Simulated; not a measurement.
# Diethylzinc (DEZ) (C4H10Zn): one molecule under many settings

How do the results and run time of diethylzinc (DEZ) (C4H10Zn) respond when the settings are drawn wide?

Method: the settings change from run to run; program: unnamed code, Gaussian basis.

## 1. The relaxed structure

The structure was relaxed beforehand with PBE0-D4 in a triple-zeta def2 set.

SMILES `C[CH2][Zn][CH2]C`, 15 atoms, charge 0, spin multiplicity 1.

Atoms are counted from 1 here; the program's logs count them from 0.

Bond lengths: C1–C2 1.529 Å, C1–H6 1.094 Å, C1–H7 1.096 Å, C1–H8 1.094 Å, C2–Zn3 1.958 Å, C2–H9 1.096 Å, C2–H10 1.096 Å, Zn3–C4 1.958 Å, C4–C5 1.529 Å, C4–H11 1.096 Å, C4–H12 1.096 Å, C5–H13 1.094 Å, C5–H14 1.096 Å, C5–H15 1.094 Å. Angles: C2–C1–H6 112.0°, C2–C1–H7 112.0°, C2–C1–H8 112.0°, H6–C1–H7 106.9°, H6–C1–H8 106.8°, H7–C1–H8 106.9°, C1–C2–Zn3 115.4°, C1–C2–H9 109.9°, C1–C2–H10 109.9°, Zn3–C2–H9 107.8°, Zn3–C2–H10 107.8°, H9–C2–H10 105.4°, C2–Zn3–C4 179.9°, Zn3–C4–C5 115.4°, Zn3–C4–H11 107.8°, Zn3–C4–H12 107.8°, C5–C4–H11 109.9°, C5–C4–H12 109.9° and more.

As a file:

```xyz
15

C     0.2531    1.9784    1.8069
C     1.0449    0.6770    1.6786
Zn    0.5169   -0.4848    0.1937
C    -0.0127   -1.6450   -1.2918
C    -1.1745   -1.1322   -2.1428
H    -0.8145    1.7946    1.9573
H     0.5936    2.5847    2.6538
H     0.3438    2.6023    0.9133
H     0.9623    0.0967    2.6050
H     2.1128    0.8989    1.5682
H    -0.2593   -2.6297   -0.8776
H     0.8692   -1.8071   -1.9225
H    -0.9485   -0.1669   -2.6044
H    -1.4242   -1.8228   -2.9561
H    -2.0848   -0.9950   -1.5523
```

## 2. wB97X/aug-cc-pVDZ

Set apart from the defaults: the search for lower states set to light.

in.yaml

```yaml
crystal:
  periodic: [false, false, false]
  atoms:
    - {symbol: C, position_ang: [0.253108, 1.978368, 1.806938]}
    - {symbol: C, position_ang: [1.044877, 0.677029, 1.678584]}
    - {symbol: Zn, position_ang: [0.516903, -0.484763, 0.193711]}
    - {symbol: C, position_ang: [-0.012710, -1.645039, -1.291766]}
    - {symbol: C, position_ang: [-1.174472, -1.132247, -2.142770]}
    - {symbol: H, position_ang: [-0.814495, 1.794584, 1.957254]}
    - {symbol: H, position_ang: [0.593575, 2.584700, 2.653767]}
    - {symbol: H, position_ang: [0.343772, 2.602286, 0.913263]}
    - {symbol: H, position_ang: [0.962342, 0.096695, 2.605009]}
    - {symbol: H, position_ang: [2.112797, 0.898921, 1.568234]}
    - {symbol: H, position_ang: [-0.259272, -2.629679, -0.877570]}
    - {symbol: H, position_ang: [0.869227, -1.807075, -1.922475]}
    - {symbol: H, position_ang: [-0.948539, -0.166853, -2.604416]}
    - {symbol: H, position_ang: [-1.424230, -1.822792, -2.956063]}
    - {symbol: H, position_ang: [-2.084783, -0.995033, -1.552300]}
basis:
  gaussian: {orbitals: aug-cc-pVDZ}
hamiltonian: {xc: {name: wB97X}}
scf: {lower_state_search: light}
output: {forces: true}
```

On the command line:

```bash
> dft run in.yaml --threads 2 --pin off --events-out ev --progress --plain --max-ram 22528MiB --backend cpu
```

Output, cut to the lines that bear on the results:

```text
Functional definition: wB97X
  name "wB97X"
  cite "Chai & Head-Gordon, J. Chem. Phys. 128, 084106 (2008) doi:10.1063/1.2834918"
  cite "Becke, J. Chem. Phys. 107, 8554 (1997) doi:10.1063/1.475007"
[...]
  # The coefficients of nought are those of the uniform gas.
[...]
      + exact_x_lr(omega)
[...]
      + integral(e_c_pw_opposite_spin*poly(b97_u_opposite, 1, cos1, cos2, cos3, cos4))
2407 factors; integrals over basis functions are off by at most 9.1e-4 eV
925 factors; integrals over basis functions are off by at most 5.7e-6 eV
[...]
mean field -52732.34900461 eV, -1937.8780826496 hartree, gradient 2.7e-5 eV, S^2 0.000000; 0 other end points of the search recorded, 0 dependent functions left out
[...]
reference -52732.34892582 eV, -1937.8780797539 hartree; 32, 32 occupied and 209, 209 virtual orbitals, 2407 factors
Total energy: -52732.34892582 eV, -1937.8780797539 hartree
Atom 0 at     0.253108     1.978368     1.806938 Å, force     0.013300     0.024328     0.033586 eV/Å
Atom 1 at     1.044877     0.677029     1.678584 Å, force    -0.103535    -0.245445    -0.304926 eV/Å
Atom 2 at     0.516903    -0.484763     0.193711 Å, force    -0.014709     0.013641    -0.005460 eV/Å
Atom 3 at    -0.012710    -1.645039    -1.291766 Å, force     0.115142     0.234664     0.309252 eV/Å
Atom 4 at    -1.174472    -1.132247    -2.142770 Å, force    -0.010185    -0.027226    -0.032459 eV/Å
Atom 5 at    -0.814495     1.794584     1.957254 Å, force    -0.210550    -0.042639     0.033312 eV/Å
Atom 6 at     0.593575     2.584700     2.653767 Å, force     0.063917     0.097473     0.146324 eV/Å
Atom 7 at     0.343772     2.602286     0.913263 Å, force     0.024688     0.121367    -0.178686 eV/Å
Atom 8 at     0.962342     0.096695     2.605009 Å, force    -0.010684    -0.085223     0.194883 eV/Å
Atom 9 at     2.112797     0.898921     1.568234 Å, force     0.203124     0.063858     0.002205 eV/Å
Atom 10 at    -0.259272    -2.629679    -0.877570 Å, force    -0.058429    -0.198226     0.051309 eV/Å
Atom 11 at     0.869227    -1.807075    -1.922475 Å, force     0.151292    -0.045338    -0.142874 eV/Å
Atom 12 at    -0.948539    -0.166853    -2.604416 Å, force     0.051864     0.190001    -0.092004 eV/Å
Atom 13 at    -1.424230    -1.822792    -2.956063 Å, force    -0.036370    -0.123044    -0.136116 eV/Å
Atom 14 at    -2.084783    -0.995033    -1.552300 Å, force    -0.178865     0.021808     0.121654 eV/Å
Dipole moment:     0.030934    -0.028726     0.011444 e Å
```

Run time: 26 s. Hardware: 2 threads of AMD EPYC 7R13, shared host; peak memory 1.4 GiB.

Largest force 0.405 eV/Å, dipole 0.21 D.

## 3. wB97X/STO-3G

This run has charge +1, multiplicity 2, atoms shaken by 0.08 Å, the search for lower states set to full.

in.yaml

```yaml
crystal:
  periodic: [false, false, false]
  atoms:
    - {symbol: C, position_ang: [0.387909, 1.955918, 1.756097]}
    - {symbol: C, position_ang: [1.063404, 0.521526, 1.700036]}
    - {symbol: Zn, position_ang: [0.440530, -0.425634, 0.166968]}
    - {symbol: C, position_ang: [-0.026327, -1.662002, -1.363314]}
    - {symbol: C, position_ang: [-1.138152, -1.197305, -2.156838]}
    - {symbol: H, position_ang: [-0.860783, 1.853611, 1.932480]}
    - {symbol: H, position_ang: [0.577659, 2.590064, 2.736309]}
    - {symbol: H, position_ang: [0.523914, 2.622880, 0.898272]}
    - {symbol: H, position_ang: [0.965678, 0.087867, 2.464608]}
    - {symbol: H, position_ang: [2.153663, 0.718384, 1.771207]}
    - {symbol: H, position_ang: [-0.213071, -2.636635, -0.975726]}
    - {symbol: H, position_ang: [0.831013, -1.854195, -1.989672]}
    - {symbol: H, position_ang: [-1.032707, -0.242139, -2.533694]}
    - {symbol: H, position_ang: [-1.433063, -1.871993, -2.823912]}
    - {symbol: H, position_ang: [-1.974296, -1.130048, -1.627911]}
basis:
  gaussian: {orbitals: STO-3G}
total_charge: 1
magnetization: {spin_polarized: true, initial_magnetization: 1}
hamiltonian: {xc: {name: wB97X}}
scf: {lower_state_search: full}
output: {forces: true}
```

Same command.

Output, cut to the lines that bear on the results:

```text
Functional definition: wB97X
  name "wB97X"
  cite "Chai & Head-Gordon, J. Chem. Phys. 128, 084106 (2008) doi:10.1063/1.2834918"
  cite "Becke, J. Chem. Phys. 107, 8554 (1997) doi:10.1063/1.475007"
[...]
  # The coefficients of nought are those of the uniform gas.
[...]
      + exact_x_lr(omega)
[...]
      + integral(e_c_pw_opposite_spin*poly(b97_u_opposite, 1, cos1, cos2, cos3, cos4))
581 factors; integrals over basis functions are off by at most 4.4e-4 eV
229 factors; integrals over basis functions are off by at most 1.3e-6 eV
[...]
mean field -52109.04801995 eV, -1914.9721939520 hartree, gradient 3.8e-10 eV, S^2 0.808381; 9 other end points of the search recorded, 0 dependent functions left out
[...]
reference -52109.04799479 eV, -1914.9721930272 hartree; 32, 31 occupied and 16, 17 virtual orbitals, 581 factors
Total energy: -52109.04799479 eV, -1914.9721930272 hartree
[...]
Atom 5 at    -0.860783     1.853611     1.932480 Å, force     4.299190     0.010171    -1.207169 eV/Å
Atom 6 at     0.577659     2.590064     2.736309 Å, force     0.675320    -1.840904    -2.286696 eV/Å
Atom 7 at     0.523914     2.622880     0.898272 Å, force     0.397005    -0.237888    -0.301293 eV/Å
Atom 8 at     0.965678     0.087867     2.464608 Å, force    -3.012220    -8.022814    13.793392 eV/Å
Atom 9 at     2.153663     0.718384     1.771207 Å, force    -0.099484    -0.216271    -1.165056 eV/Å
Atom 10 at    -0.213071    -2.636635    -0.975726 Å, force    -0.616269    -1.325685     1.072901 eV/Å
Atom 11 at     0.831013    -1.854195    -1.989672 Å, force     1.112116     0.451587    -0.448185 eV/Å
Atom 12 at    -1.032707    -0.242139    -2.533694 Å, force     0.775750     2.499802    -1.908798 eV/Å
Atom 13 at    -1.433063    -1.871993    -2.823912 Å, force    -0.728766    -3.530291    -4.635108 eV/Å
Atom 14 at    -1.974296    -1.130048    -1.627911 Å, force    -4.748980     0.508110     3.778991 eV/Å
Dipole moment:     0.184634    -0.152378     0.104401 e Å
```

Run time: 1.9 min. Hardware: 2 threads of AMD EPYC 7R13, shared host; peak memory 0.44 GiB.

Largest force 17.677 eV/Å, ⟨S²⟩ 0.808.

## 4. B97M-V/pcseg-2

This run has a grid of angular degree 23.

in.yaml

```yaml
crystal:
  periodic: [false, false, false]
  atoms:
    - {symbol: C, position_ang: [0.253108, 1.978368, 1.806938]}
    - {symbol: C, position_ang: [1.044877, 0.677029, 1.678584]}
    - {symbol: Zn, position_ang: [0.516903, -0.484763, 0.193711]}
    - {symbol: C, position_ang: [-0.012710, -1.645039, -1.291766]}
    - {symbol: C, position_ang: [-1.174472, -1.132247, -2.142770]}
    - {symbol: H, position_ang: [-0.814495, 1.794584, 1.957254]}
    - {symbol: H, position_ang: [0.593575, 2.584700, 2.653767]}
    - {symbol: H, position_ang: [0.343772, 2.602286, 0.913263]}
    - {symbol: H, position_ang: [0.962342, 0.096695, 2.605009]}
    - {symbol: H, position_ang: [2.112797, 0.898921, 1.568234]}
    - {symbol: H, position_ang: [-0.259272, -2.629679, -0.877570]}
    - {symbol: H, position_ang: [0.869227, -1.807075, -1.922475]}
    - {symbol: H, position_ang: [-0.948539, -0.166853, -2.604416]}
    - {symbol: H, position_ang: [-1.424230, -1.822792, -2.956063]}
    - {symbol: H, position_ang: [-2.084783, -0.995033, -1.552300]}
basis:
  gaussian: {orbitals: pcseg-2, final_grid: {core_spheres: 8, valence_spheres: 7, degree: 23}}
hamiltonian: {xc: {name: B97M-V}}
```

On the command line:

```bash
> dft run in.yaml --threads 2 --pin off --events-out ev --progress --plain --max-ram 22528MiB --backend cuda --devices 0, --max-vram 18GiB
```

Output, cut to the lines that bear on the results:

```text
Functional definition: B97M-V
  name "B97M-V"
  cite "Mardirossian & Head-Gordon, J. Chem. Phys. 142, 074111 (2015) doi:10.1063/1.4907719"
  cite "Becke, J. Chem. Phys. 107, 8554 (1997) doi:10.1063/1.475007"
  cite "Vydrov & Van Voorhis, J. Chem. Phys. 133, 244103 (2010) doi:10.1063/1.3521275"
  # Of w^i u^j: cxij and so on, Table III.
[...]
  gx(w, u) = cx00 + cx01*u + cx02*u^2 + (cx10 + cx11*u)*w
  gss(w, u) = css00 + css02*u^2 + css10*w + (css32*w^3 + css42*w^4)*u^2
  gos(w, u) = cos00 + cos01*u + cos03*u^3 + cos10*w + cos32*w^3*u^2
[...]
      + integral(e_c_pw_mod_opposite_spin*gos(b97_w_opposite, b97_u_opposite)) + vv10(b, c)
1613 factors; their error is unknown
[...]
mean field -52723.24266256 eV, -1937.5434307516 hartree, gradient 2.8e-5 eV, S^2 0.000000; 0 other end points of the search recorded, 0 dependent functions left out
reference -52723.24275641 eV, -1937.5434342005 hartree; 32, 32 occupied and 284, 284 virtual orbitals, 1613 factors
Total energy: -52723.24275641 eV, -1937.5434342005 hartree
```

It took 1.9 s on 1 × H100 (card shared with other runs) with 2 threads of AMD EPYC 7R13, shared host; peak host memory 0.86 GiB.

## 5. LC-wPBE/pcseg-2

Set apart from the defaults: coordinates scaled by 0.96, finite nuclei.

in.yaml

```yaml
crystal:
  periodic: [false, false, false]
  atoms:
    - {symbol: C, position_ang: [0.242984, 1.899233, 1.734660]}
    - {symbol: C, position_ang: [1.003082, 0.649948, 1.611441]}
    - {symbol: Zn, position_ang: [0.496227, -0.465373, 0.185962]}
    - {symbol: C, position_ang: [-0.012202, -1.579238, -1.240096]}
    - {symbol: C, position_ang: [-1.127493, -1.086958, -2.057059]}
    - {symbol: H, position_ang: [-0.781915, 1.722800, 1.878964]}
    - {symbol: H, position_ang: [0.569832, 2.481312, 2.547616]}
    - {symbol: H, position_ang: [0.330021, 2.498195, 0.876732]}
    - {symbol: H, position_ang: [0.923848, 0.092827, 2.500808]}
    - {symbol: H, position_ang: [2.028285, 0.862964, 1.505505]}
    - {symbol: H, position_ang: [-0.248901, -2.524492, -0.842467]}
    - {symbol: H, position_ang: [0.834458, -1.734792, -1.845576]}
    - {symbol: H, position_ang: [-0.910598, -0.160179, -2.500239]}
    - {symbol: H, position_ang: [-1.367261, -1.749880, -2.837820]}
    - {symbol: H, position_ang: [-2.001392, -0.955232, -1.490208]}
basis:
  gaussian: {orbitals: pcseg-2, nuclear_model: gaussian}
hamiltonian: {xc: {name: LC-wPBE}}
```

The command is unchanged.

Output, cut to the lines that bear on the results:

```text
Functional definition: LC-wPBE
  name "LC-wPBE"
  cite "Vydrov & Scuseria, J. Chem. Phys. 125, 234109 (2006) doi:10.1063/1.2409292"
  cite "Heyd & Scuseria, J. Chem. Phys. 120, 7274 (2004) doi:10.1063/1.1668634"
  cite "Ernzerhof & Perdew, J. Chem. Phys. 109, 3313 (1998) doi:10.1063/1.476928"
  cite "Perdew, Burke & Ernzerhof, Phys. Rev. Lett. 77, 3865 (1996) doi:10.1103/PhysRevLett.77.3865"
  parent pbe
[...]
1613 factors; their error is unknown
513 factors; integrals over basis functions are off by at most 1.8e-5 eV
[...]
mean field -52724.19397081 eV, -1937.5783906849 hartree, gradient 5.9e-5 eV, S^2 0.000000; 0 other end points of the search recorded, 0 dependent functions left out
reference -52724.19397082 eV, -1937.5783906853 hartree; 32, 32 occupied and 284, 284 virtual orbitals, 1613 factors
Total energy: -52724.19397082 eV, -1937.5783906853 hartree
```

It took 1.8 s on 1 × H100 (card shared with other runs) with 2 threads of AMD EPYC 7R13, shared host; peak host memory 0.89 GiB.

(Continued in part 2 of 2.)
